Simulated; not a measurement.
# BGePH (doublet): correlated methods under varied settings at distance Ge2–H4 = 3.430 Å

What do other methods and options give for BGePH (doublet) at this geometry, and how long do they take?

Program: an electronic-structure code, Gaussian basis. Level of theory: the settings change from run to run. These are calculated values, not measurements.

21 further runs of the same task are left out: 2 for a mislabelled method, 13 that didn't finish, 6 set aside as unsound or not needed.

**1. What is computed**

The geometry derives from a PBE0/def2-TZVP stationary point (not a proven minimum). One bond is set to the value named and the two fragments are kept rigid. No spin-orbit coupling is included. The filled d shell of Ge may be among the frozen orbitals whatever the setting's name suggests; the logs give the count.

4 atoms, charge 0, spin multiplicity 2.

Atoms are counted from 1 here; the program's logs count them from 0.

Bond lengths: B1–Ge2 2.043 Å, B1–P3 1.739 Å, Ge2–P3 2.391 Å. Angles: Ge2–B1–P3 78.0°, B1–Ge2–P3 45.3°, B1–P3–Ge2 56.7°.

**2. MP2 on UHF/cc-pVDZ**

in.yaml

```yaml
crystal:
  periodic: [false, false, false]
  atoms:
    - {symbol: B, position_ang: [0.000000, -1.263228, -0.806805]}
    - {symbol: Ge, position_ang: [0.000000, 0.016924, 0.784936]}
    - {symbol: P, position_ang: [0.000000, 0.289221, -1.590872]}
    - {symbol: H, position_ang: [0.000000, 3.441811, 0.972158]}
basis:
  gaussian: {orbitals: cc-pVDZ, fitting: {mean_field: def2-universal-jkfit}}
magnetization: {spin_polarized: true, initial_magnetization: 1}
correlation: {method: mp2, electrons: outside_noble_gas}
accuracy: high
scf: {lower_state_search: off}
output: {forces: true}
```

Command:

```sh
> dft run in.yaml --threads 1 --pin off --events-out ev --progress --plain --max-ram 2393MiB
```

The log of the run:

```text
Functional definition: HF
  name "HF"
  cite "Fock, Z. Phys. 61, 126 (1930) doi:10.1007/BF01340294"
  parent pbe
  exchange = exact_x
  correlation = 0
these checks for a lower state are left out or cut short: starts, cluster_reference, orbital_swaps, neighbouring_geometries, increment
487 factors; integrals over basis functions are off by at most 6.6e-1 eV
mean field evaluation 1: about -66423.2960 eV, gradient 1.1e1 eV
mean field evaluation 2: about -66425.5098 eV, gradient 1.0e1 eV
mean field evaluation 4: about -66427.3732 eV, gradient 3.3e0 eV
mean field evaluation 8: about -66427.7305 eV, gradient 5.9e-1 eV
mean field -66427.80815024 eV, -2441.1769231358 hartree, gradient 1.5e-8 eV, S^2 1.316622; 0 other end points of the search recorded, 0 dependent functions left out
20 core orbitals not correlated: weight in the atoms' cores, before any rotation towards them, 1.000 or more for the frozen orbitals, at most 0.000 for the correlated occupied ones
reference -66427.80815024 eV, -2441.1769231358 hartree; 7, 6 occupied and 37, 38 virtual orbitals, 487 factors
second order -6.71494232 eV of doubles, -0.00000000 eV of singles
the calculation of the forces begins
Total energy: -66434.52309256 eV, -2441.4236927144 hartree
Atom 0 at     0.000000    -1.263228    -0.806805 Å, force     0.000000     0.211979     1.039825 eV/Å
Atom 1 at     0.000000     0.016924     0.784936 Å, force    -0.000000    -0.738287     0.031008 eV/Å
Atom 2 at     0.000000     0.289221    -1.590872 Å, force    -0.000000     0.547340    -1.064802 eV/Å
Atom 3 at     0.000000     3.441811     0.972158 Å, force     0.000000    -0.021032    -0.006030 eV/Å
Dipole moment:     0.000000     0.071386     0.133700 e Å
Checks for a lower state left out: starts, cluster_reference, orbital_swaps, neighbouring_geometries, increment
```

Run time: 3.2 s. Hardware: 1 thread of AMD EPYC 7R43, shared host.

From the report: ⟨S²⟩ of the determinant 1.317 (pure doublet: 0.75). The determinant is far from a pure spin state, so its energy mixes those of several spin states (harmless only where they are near-degenerate, as at dissociation).

**3. HF/6-31G***

in.yaml

```yaml
crystal:
  periodic: [false, false, false]
  atoms:
    - {symbol: B, position_ang: [0.000000, -1.263228, -0.806805]}
    - {symbol: Ge, position_ang: [0.000000, 0.016924, 0.784936]}
    - {symbol: P, position_ang: [0.000000, 0.289221, -1.590872]}
    - {symbol: H, position_ang: [0.000000, 3.441811, 0.972158]}
basis:
  gaussian: {orbitals: "6-31G*"}
magnetization: {spin_polarized: true, initial_magnetization: 1}
hamiltonian: {xc: hf}
accuracy: high
output: {forces: true, orbitals: {seedname: orbitals}}
```

Same command.

The log of the run (excerpt; [...] marks lines left out):

```text
Functional definition: HF
  name "HF"
  cite "Fock, Z. Phys. 61, 126 (1930) doi:10.1007/BF01340294"
  parent pbe
[...]
1354 factors; integrals over basis functions are off by at most 4.8e-9 eV
[...]
mean field -66420.21291720 eV, -2440.8978034698 hartree, gradient 2.9e-8 eV, S^2 1.332998; 11 other end points of the search recorded, 0 dependent functions left out
[...]
reference -66420.21291720 eV, -2440.8978034698 hartree; 27, 26 occupied and 44, 45 virtual orbitals, 1354 factors
Total energy: -66420.21291720 eV, -2440.8978034698 hartree
Atom 0 at     0.000000    -1.263228    -0.806805 Å, force     0.000000     0.650772    -0.168745 eV/Å
Atom 1 at     0.000000     0.016924     0.784936 Å, force    -0.000000    -0.120365     0.194755 eV/Å
Atom 2 at     0.000000     0.289221    -1.590872 Å, force    -0.000000    -0.520715    -0.022998 eV/Å
Atom 3 at     0.000000     3.441811     0.972158 Å, force     0.000000    -0.009692    -0.003011 eV/Å
Dipole moment:     0.000000    -0.032253     0.176317 e Å
```

Wall time 26 s (1 thread of AMD EPYC 7R43, shared host); peak memory 0.3 GiB.

From the report: ⟨S²⟩ of the determinant 1.333 (pure doublet: 0.75). The determinant is far from a pure spin state, so its energy mixes those of several spin states (harmless only where they are near-degenerate, as at dissociation).

**4. CCSD on ROHF/cc-pVDZ**

in.yaml

```yaml
crystal:
  periodic: [false, false, false]
  atoms:
    - {symbol: B, position_ang: [0.000000, -1.263228, -0.806805]}
    - {symbol: Ge, position_ang: [0.000000, 0.016924, 0.784936]}
    - {symbol: P, position_ang: [0.000000, 0.289221, -1.590872]}
    - {symbol: H, position_ang: [0.000000, 3.441811, 0.972158]}
basis:
  gaussian: {orbitals: cc-pVDZ, fitting: {mean_field: def2-universal-jkfit}}
magnetization: {spin_polarized: false, initial_magnetization: 1}
correlation: {method: ccsd, electrons: valence, diis_vectors: 12}
```

Launched as before.

The log of the run (excerpt; [...] marks lines left out):

```text
Functional definition: HF
  name "HF"
  cite "Fock, Z. Phys. 61, 126 (1930) doi:10.1007/BF01340294"
  parent pbe
[...]
487 factors; integrals over basis functions are off by at most 6.6e-1 eV
[...]
mean field -66427.58575398 eV, -2441.1687502241 hartree, gradient 2.6e-6 eV, S^2 0.750000; 1 other end points of the search recorded, 0 dependent functions left out
[...]
determinant -66427.58575398 eV, -2441.1687502241 hartree, with singles and doubles -66435.96416997 eV, -2441.4766513324 hartree
determinant -66427.52136859 eV, -2441.1663841046 hartree, with singles and doubles -66435.95708561 eV, -2441.4763909872 hartree
determinant -66427.52136859 eV, -2441.1663841046 hartree, with singles and doubles -66435.95811185 eV, -2441.4764287007 hartree
determinant -66427.58575398 eV, -2441.1687502241 hartree, with singles and doubles -66435.96445995 eV, -2441.4766619889 hartree
unrestricted determinant -66427.80815034 eV, -2441.1769231396 hartree, S^2 1.3166
15 core orbitals not correlated: weight in the atoms' cores, before any rotation towards them, 1.000 or more for the frozen orbitals, at most 0.000 for the correlated occupied ones
reference -66427.58575398 eV, -2441.1687502241 hartree; 12, 11 occupied and 37, 38 virtual orbitals, 487 factors
second order -7.75459100 eV of doubles, -0.00061796 eV of singles
cycle   1  -8.37870840 eV  change   -2.4e-6 eV  update   3.7e-6
Total energy: -66435.96446239 eV, -2441.4766620786 hartree
```

Run time: 30 s. Hardware: 1 thread of AMD EPYC 7R43, shared host.

From the report: correlation -8.3787 eV; T1 0.019; largest double amplitude 0.08.

**5. CCSD on ROHF/cc-pVDZ**

in.yaml: that of step 4 with these lines changed.

```diff
@@ -8,4 +8,4 @@
 basis:
-  gaussian: {orbitals: cc-pVDZ, fitting: {mean_field: def2-universal-jkfit}}
+  gaussian: {orbitals: cc-pVDZ}
 magnetization: {spin_polarized: false, initial_magnetization: 1}
-correlation: {method: ccsd, electrons: valence, diis_vectors: 12}
+correlation: {method: ccsd, electrons: valence, diis_vectors: 2}
```

Launched as before.

The log of the run (excerpt; [...] marks lines left out):

```text
Functional definition: HF
  name "HF"
  cite "Fock, Z. Phys. 61, 126 (1930) doi:10.1007/BF01340294"
  parent pbe
[...]
699 factors; integrals over basis functions are off by at most 8.0e-4 eV
[...]
mean field -66427.58831214 eV, -2441.1688442347 hartree, gradient 4.1e-6 eV, S^2 0.750000; 1 other end points of the search recorded, 0 dependent functions left out
[...]
determinant -66427.58831214 eV, -2441.1688442347 hartree, with singles and doubles -66435.96600442 eV, -2441.4767187475 hartree
determinant -66427.52390715 eV, -2441.1664773950 hartree, with singles and doubles -66435.95891926 eV, -2441.4764583726 hartree
determinant -66427.52390715 eV, -2441.1664773950 hartree, with singles and doubles -66435.95994503 eV, -2441.4764960687 hartree
determinant -66427.58831214 eV, -2441.1688442347 hartree, with singles and doubles -66435.96629414 eV, -2441.4767293941 hartree
unrestricted determinant -66427.81077301 eV, -2441.1770195208 hartree, S^2 1.3167
15 core orbitals not correlated: weight in the atoms' cores, before any rotation towards them, 1.000 or more for the frozen orbitals, at most 0.000 for the correlated occupied ones
reference -66427.58831214 eV, -2441.1688442347 hartree; 12, 11 occupied and 37, 38 virtual orbitals, 699 factors
second order -7.75450920 eV of doubles, -0.00061698 eV of singles
cycle   1  -8.37798429 eV  change   -2.3e-6 eV  update   3.7e-6
Total energy: -66435.96629643 eV, -2441.4767294784 hartree
```

Wall time 33 s (1 thread of AMD EPYC 7R43, shared host).

From the report: correlation -8.3780 eV; T1 0.019; largest double amplitude 0.08.

**6. BCCD on ROHF/def2-SVP**

in.yaml: that of step 5 with these lines changed.

```diff
@@ -8,4 +8,6 @@
 basis:
-  gaussian: {orbitals: cc-pVDZ}
+  gaussian: {orbitals: def2-SVP}
 magnetization: {spin_polarized: false, initial_magnetization: 1}
-correlation: {method: ccsd, electrons: valence, diis_vectors: 2}
+hamiltonian: {pseudopotentials: {relativity: scalar}}
+correlation: {method: bccd, electrons: outside_noble_gas, diis_vectors: 1}
+accuracy: high
```

The command is unchanged.

The log of the run (excerpt; [...] marks lines left out):

```text
Functional definition: HF
  name "HF"
  cite "Fock, Z. Phys. 61, 126 (1930) doi:10.1007/BF01340294"
  parent pbe
[...]
1328 factors; integrals over basis functions are off by at most 4.4e-9 eV
[...]
mean field -66904.05127213 eV, -2458.6785350560 hartree, gradient 4.5e-8 eV, S^2 0.750000; 2 other end points of the search recorded, 0 dependent functions left out
[...]
determinant -66904.05127213 eV, -2458.6785350560 hartree, with singles and doubles -66911.97790413 eV, -2458.9698334094 hartree
determinant -66903.98455957 eV, -2458.6760834148 hartree, with singles and doubles -66911.97015511 eV, -2458.9695486379 hartree
determinant -66903.98455957 eV, -2458.6760834148 hartree, with singles and doubles -66911.97111286 eV, -2458.9695838346 hartree
determinant -66904.05127213 eV, -2458.6785350560 hartree, with singles and doubles -66911.97822128 eV, -2458.9698450644 hartree
unrestricted determinant -66904.28129060 eV, -2458.6869880790 hartree, S^2 1.3301
20 core orbitals not correlated: weight in the atoms' cores, before any rotation towards them, 1.000 or more for the frozen orbitals, at most 0.000 for the correlated occupied ones
reference -66904.05127213 eV, -2458.6785350560 hartree; 7, 6 occupied and 42, 43 virtual orbitals, 1328 factors
second order -7.29572263 eV of doubles, -0.00058144 eV of singles
cycle   1  -7.89025172 eV  change    3.7e-2 eV  update   1.6e-2
[...]
cycle 134  -7.89695546 eV  change   2.4e-10 eV  update   1.6e-9
Total energy: -66911.94822759 eV, -2458.9687428164 hartree
Relativity: scalar
```

Wall time 61 s (1 thread of AMD EPYC 7R43, shared host); peak memory 0.36 GiB.

From the report: correlation -7.8970 eV; largest double amplitude 0.08.

**7. CASCI(5,3)/STO-3G**

in.yaml: that of step 6 with these lines changed.

```diff
@@ -8,6 +8,6 @@
 basis:
-  gaussian: {orbitals: def2-SVP}
+  gaussian: {orbitals: STO-3G}
 magnetization: {spin_polarized: false, initial_magnetization: 1}
 hamiltonian: {pseudopotentials: {relativity: scalar}}
-correlation: {method: bccd, electrons: outside_noble_gas, diis_vectors: 1}
-accuracy: high
+correlation: {active_space: {window: {electrons: 5, orbitals: 3}, fixed_orbitals: true}}
+output: {forces: true}
```

The command is unchanged.

The log of the run (excerpt; [...] marks lines left out):

```text
Functional definition: HF
  name "HF"
  cite "Fock, Z. Phys. 61, 126 (1930) doi:10.1007/BF01340294"
  parent pbe
[...]
349 factors; integrals over basis functions are off by at most 4.8e-5 eV
[...]
mean field -66144.87759747 eV, -2430.7794170987 hartree, gradient 9.6e-6 eV, S^2 0.750000; 3 other end points of the search recorded, 0 dependent functions left out
reference -66144.87759747 eV, -2430.7794170987 hartree; 27, 26 occupied and 6, 7 virtual orbitals, 349 factors
state -66144.87759747 eV, -2430.7794170987 hartree
[...]
Total energy: -66144.87759747 eV, -2430.7794170987 hartree
Relativity: scalar
Atom 0 at     0.000000    -1.263228    -0.806805 Å, force    -0.000000     5.701375     2.436457 eV/Å
Atom 1 at     0.000000     0.016924     0.784936 Å, force     0.000000    -2.986935    -4.338860 eV/Å
Atom 2 at     0.000000     0.289221    -1.590872 Å, force    -0.000000    -2.725821     1.901127 eV/Å
Atom 3 at     0.000000     3.441811     0.972158 Å, force     0.000000     0.011380     0.001276 eV/Å
Dipole moment:    -0.000000    -0.145299    -0.042245 e Å
```

It took 1.6 s on 1 thread of AMD EPYC 7R43, shared host.

From the report: 3 determinants; active occupations 2.00, 2.00, 1.00. With so small a space the active step adds no correlation: the energy is the mean field's.

**8. CCSDT(Q)/B on ROHF/STO-3G**

in.yaml: that of step 7 with these lines changed.

```diff
@@ -10,4 +10,2 @@
 magnetization: {spin_polarized: false, initial_magnetization: 1}
-hamiltonian: {pseudopotentials: {relativity: scalar}}
-correlation: {active_space: {window: {electrons: 5, orbitals: 3}, fixed_orbitals: true}}
-output: {forces: true}
+correlation: {method: ccsdt_q_b, electrons: outside_noble_gas}
```

Same command.

The log of the run (excerpt; [...] marks lines left out):

```text
Functional definition: HF
  name "HF"
  cite "Fock, Z. Phys. 61, 126 (1930) doi:10.1007/BF01340294"
  parent pbe
[...]
500 factors; integrals over basis functions are off by at most 3.9e-8 eV
[...]
mean field -65670.23828915 eV, -2413.3367442399 hartree, gradient 2.3e-6 eV, S^2 0.750000; 3 other end points of the search recorded, 0 dependent functions left out
[...]
unrestricted determinant -65670.72949325 eV, -2413.3547956577 hartree, S^2 1.6660
20 core orbitals not correlated, not the lowest: weight in the atoms' cores, before any rotation towards them, 0.969 or more for the frozen orbitals, at most 0.019 for the correlated occupied ones
reference -65670.23828915 eV, -2413.3367442399 hartree; 7, 6 occupied and 6, 7 virtual orbitals, 500 factors
second order -4.48317630 eV of doubles, -0.00002035 eV of singles
cycle   1  -4.34076176 eV  change    1.4e-1 eV  update   1.5e-1
[...]
cycle  27  -5.13816322 eV  change   -3.4e-8 eV  update   1.3e-6
perturbative correction -0.02872475 eV, -0.0010556150 hartree
Total energy: -65675.40517712 eV, -2413.5266238705 hartree
```

It took 14 s on 1 thread of AMD EPYC 7R43, shared host.

From the report: correlation -5.1669 eV; T1 0.030; largest double amplitude 0.15.

**9. BCCD on UHF/cc-pVDZ**

in.yaml: that of step 8 with these lines changed.

```diff
@@ -8,4 +8,4 @@
 basis:
-  gaussian: {orbitals: STO-3G}
-magnetization: {spin_polarized: false, initial_magnetization: 1}
-correlation: {method: ccsdt_q_b, electrons: outside_noble_gas}
+  gaussian: {orbitals: cc-pVDZ}
+magnetization: {spin_polarized: true, initial_magnetization: 1}
+correlation: {method: bccd, electrons: outside_noble_gas}
```

Same command.

The log of the run (excerpt; [...] marks lines left out):

```text
Functional definition: HF
  name "HF"
  cite "Fock, Z. Phys. 61, 126 (1930) doi:10.1007/BF01340294"
  parent pbe
[...]
699 factors; integrals over basis functions are off by at most 8.0e-4 eV
[...]
mean field -66427.81077301 eV, -2441.1770195208 hartree, gradient 9.4e-6 eV, S^2 1.316683; 25 other end points of the search recorded, 0 dependent functions left out
determinant -66427.81077301 eV, -2441.1770195208 hartree, with singles and doubles -66435.41214737 eV, -2441.4563648762 hartree
determinant -66427.77258504 eV, -2441.1756161389 hartree, with singles and doubles -66435.39526046 eV, -2441.4557442937 hartree
determinant -66427.27773433 eV, -2441.1574307107 hartree, with singles and doubles -66434.50911924 eV, -2441.4231792043 hartree
determinant -66426.49746632 eV, -2441.1287563902 hartree, with singles and doubles -66433.99046220 eV, -2441.4041189097 hartree
[...]
determinant -66425.30835001 eV, -2441.0850571719 hartree, with singles and doubles -66432.21415750 eV, -2441.3388409160 hartree
determinant -66424.74167514 eV, -2441.0642322544 hartree, with singles and doubles -66431.11914564 eV, -2441.2985999726 hartree
determinant -66427.81077301 eV, -2441.1770195208 hartree, with singles and doubles -66435.46713636 eV, -2441.4583856842 hartree
determinant -66427.77258504 eV, -2441.1756161389 hartree, with singles and doubles -66435.45760974 eV, -2441.4580355874 hartree
20 core orbitals not correlated: weight in the atoms' cores, before any rotation towards them, 1.000 or more for the frozen orbitals, at most 0.000 for the correlated occupied ones
reference -66427.81077301 eV, -2441.1770195208 hartree; 7, 6 occupied and 37, 38 virtual orbitals, 699 factors
second order -6.71460310 eV of doubles, -0.00000000 eV of singles
cycle   1  -7.63984150 eV  change    1.7e-2 eV  update   5.3e-2
[...]
cycle  22  -7.65057566 eV  change   -1.8e-6 eV  update   2.8e-6
Total energy: -66435.46134867 eV, -2441.4581729907 hartree
```

Wall time 64 s (1 thread of AMD EPYC 7R43, shared host).

From the report: ⟨S²⟩ of the determinant 1.317 (pure doublet: 0.75); correlation -7.6506 eV; largest double amplitude 0.08. The determinant is far from a pure spin state, so its energy mixes those of several spin states (harmless only where they are near-degenerate, as at dissociation).

**10. The runs in one table**

| level | correlated | functions | energy (eV) | time |
| --- | --- | --- | --- | --- |
| MP2 on UHF/cc-pVDZ | outside noble gas | 64 | -66434.5231 | 3.2 s |
| HF/6-31G* |  | 71 | -66420.2129 | 26 s |
| CCSD on ROHF/cc-pVDZ | valence | 64 | -66435.9645 | 30 s |
| CCSD on ROHF/cc-pVDZ | valence | 64 | -66435.9663 | 33 s |
| BCCD on ROHF/def2-SVP (relativity set) | outside noble gas | 69 | -66911.9482 | 61 s |
| CASCI(5,3)/STO-3G (relativity set) |  | 33 | -66144.8776 | 1.6 s |
| CCSDT(Q)/B on ROHF/STO-3G | outside noble gas | 33 | -65675.4052 | 14 s |
| BCCD on UHF/cc-pVDZ | outside noble gas | 64 | -66435.4613 | 64 s |

**11. Outcome**

```
quantity                                      value
    runs                                          8
quickest  CASCI(5,3)/STO-3G (relativity set), 1.6 s
 slowest                  BCCD on UHF/cc-pVDZ, 64 s
```

In words: Total energies in different bases, with other cores or another treatment of relativity can't be set against each other. BCCD on UHF/cc-pVDZ took 41 times as long as CASCI(5,3)/STO-3G (relativity set); the jobs differ in more than the method.
